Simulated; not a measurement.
# In2CuO4: guest atoms put in

The task, for In2CuO4: relax the crystal and put Li on empty sites and find the uptake energy and the swelling.

Method: DFT PBE+D3(BJ), scalar-relativistic, plane waves, PAW.

### Step 1. Starting point

The structure is tetragonal, space group I4/mmm (No. 139). Conventional cell: a = 3.957 Å, b = 3.957 Å, c = 12.080 Å, α = 90.00°, β = 90.00°, γ = 90.00°. In (site symmetry 4mm) has 8 O at 2.34 to 2.66 Å as nearest neighbours. Cu (site symmetry 4/mmm) has 4 O at 1.98 Å as nearest neighbours. O (site symmetry mmm) is surrounded by 2 Cu at 1.98 Å and 4 In at 2.66 Å. Around O (site symmetry -4m2) lie 4 In at 2.34 Å.

Structure file:

```cif
data_structure
_symmetry_space_group_name_H-M 'I4/mmm'
_symmetry_Int_Tables_number 139
_cell_length_a 3.9570
_cell_length_b 3.9570
_cell_length_c 12.0800
_cell_angle_alpha 90.000
_cell_angle_beta 90.000
_cell_angle_gamma 90.000
_cell_volume 189.15
loop_
_atom_site_label
_atom_site_type_symbol
_atom_site_symmetry_multiplicity
_atom_site_Wyckoff_symbol
_atom_site_fract_x
_atom_site_fract_y
_atom_site_fract_z
_atom_site_occupancy
In1 In 4 e 0.00000 0.00000 0.35290 1
Cu1 Cu 2 a 0.00000 0.00000 0.00000 1
O1 O 4 c 0.00000 0.50000 0.00000 1
O2 O 4 d 0.00000 0.50000 0.25000 1
```

Source of the structure: the Crystallography Open Database.

### Step 2. Quick check of gap, pressure and forces

Input file input.yaml:

```yaml
crystal:
  lattice:
    - [-1.9785, 1.9785, 6.04]
    - [1.9785, -1.9785, 6.04]
    - [1.9785, 1.9785, -6.04]
  atoms:
    - { symbol: In, position: [0.3529, 0.3529, 0.0] }
    - { symbol: In, position: [0.6471, 0.6471, 0.0] }
    - { symbol: Cu, position: [0.0, 0.0, 0.0], spin: 1.0 }
    - { symbol: O, position: [0.5, 0.0, 0.5] }
    - { symbol: O, position: [0.0, 0.5, 0.5] }
    - { symbol: O, position: [0.75, 0.25, 0.5] }
    - { symbol: O, position: [0.25, 0.75, 0.5] }
basis:
  ecutwfc: 420
kpoints:
  mp_grid: { grid: [6, 6, 6] }
hamiltonian:
  xc: pbe
  dispersion: d3bj
scf:
  occupations: { method: gaussian, width: 0.1 }
  lower_state_search: "off"
output:
  forces: true
  stress: true
  eigenvalues: true
  populations: true
magnetization:
  spin_polarized: true
```

Run with:

```
dft run input.yaml --threads 2 --pin off --max-ram 5120MiB --backend cpu --events-out ev --progress --plain --runs-dir out
```

The program printed, cut to the lines that bear on the results:

```text
Warning: RAYON_NUM_THREADS=2 ignored (pool sized by the plan → 2); use --threads N
[...]
Pseudopotentials: kind: paw
Pseudopotential: In, paw, valence charge 13, recommended cutoff 420 eV (normal), In.paw
Pseudopotential: Cu, paw, valence charge 19, recommended cutoff 420 eV (normal), Cu.paw
Pseudopotential: O, paw, valence charge 6, recommended cutoff 420 eV (normal), O.paw
Functional definition: PBE
[...]
Crystal: 7 atoms, lattice volume = 94.573 Å³
Basis set: ecut = 420 eV, 1857 PW (Γ), FFT grids on a1+a3, a2+a3, a3, exchange–correlation on 54×54×90 points (8 copies of the dense FFT grid, shifted against one another)
Bands: 42, of which v1, the nominal top of the filled ones, is band 35 counted from 1 (34 counted from 0)
[...]
  atom   5  O      0.00000000     0.00000000     0.00000000
  atom   6  O      0.00000000     0.00000000     0.00000000
  atom   7  O      0.00000000     0.00000000     0.00000000
[...]
--- Stress (GPa, compression-positive) ---
      -16.468317       0.000000       0.000000
        0.000000     -16.468317       0.000000
       -0.000000      -0.000000     -17.120858
  P = ⅓ Tr σ = -16.6858 GPa (-166.858 kbar)
--- Band table (eV; the first three rows and the last of 60) ---
[...]
--- Löwdin populations: 7 sites ---
  site symbol       q [e]    m [muB]
     0     In     12.0019    -0.0017
     1     In     12.0019    -0.0017
     2     Cu     17.9029     0.0803
     3      O      6.7617     0.0320
     4      O      6.7617     0.0320
     5      O      6.6793    -0.0001
     6      O      6.6793    -0.0001
  spilling = 0.003061 (of n_electrons = 69.000000)
```

It took 13 s on 2 threads of Arm Neoverse V2, shared host; peak memory 0.49 GiB.

By site:

```
atom  moment in the atom's sphere (μB)  Löwdin electrons
 In1                              0.00             12.00
 In2                              0.00             12.00
 Cu3                              0.09             17.90
  O4                              0.03              6.76
  O5                              0.03              6.76
  O6                              0.00              6.68
  O7                              0.00              6.68
```

The Löwdin counts miss 0.21 of the 69 electrons, which the atomic orbitals do not span, so they are no charges.

The probe gives pressure -16.7 GPa, largest force 1.72 eV/Å, gap on this mesh none (metal). With stress or forces this large, a rough relaxation on a coarse mesh goes ahead of the careful one.

(Part 1 of 4 ends here.)
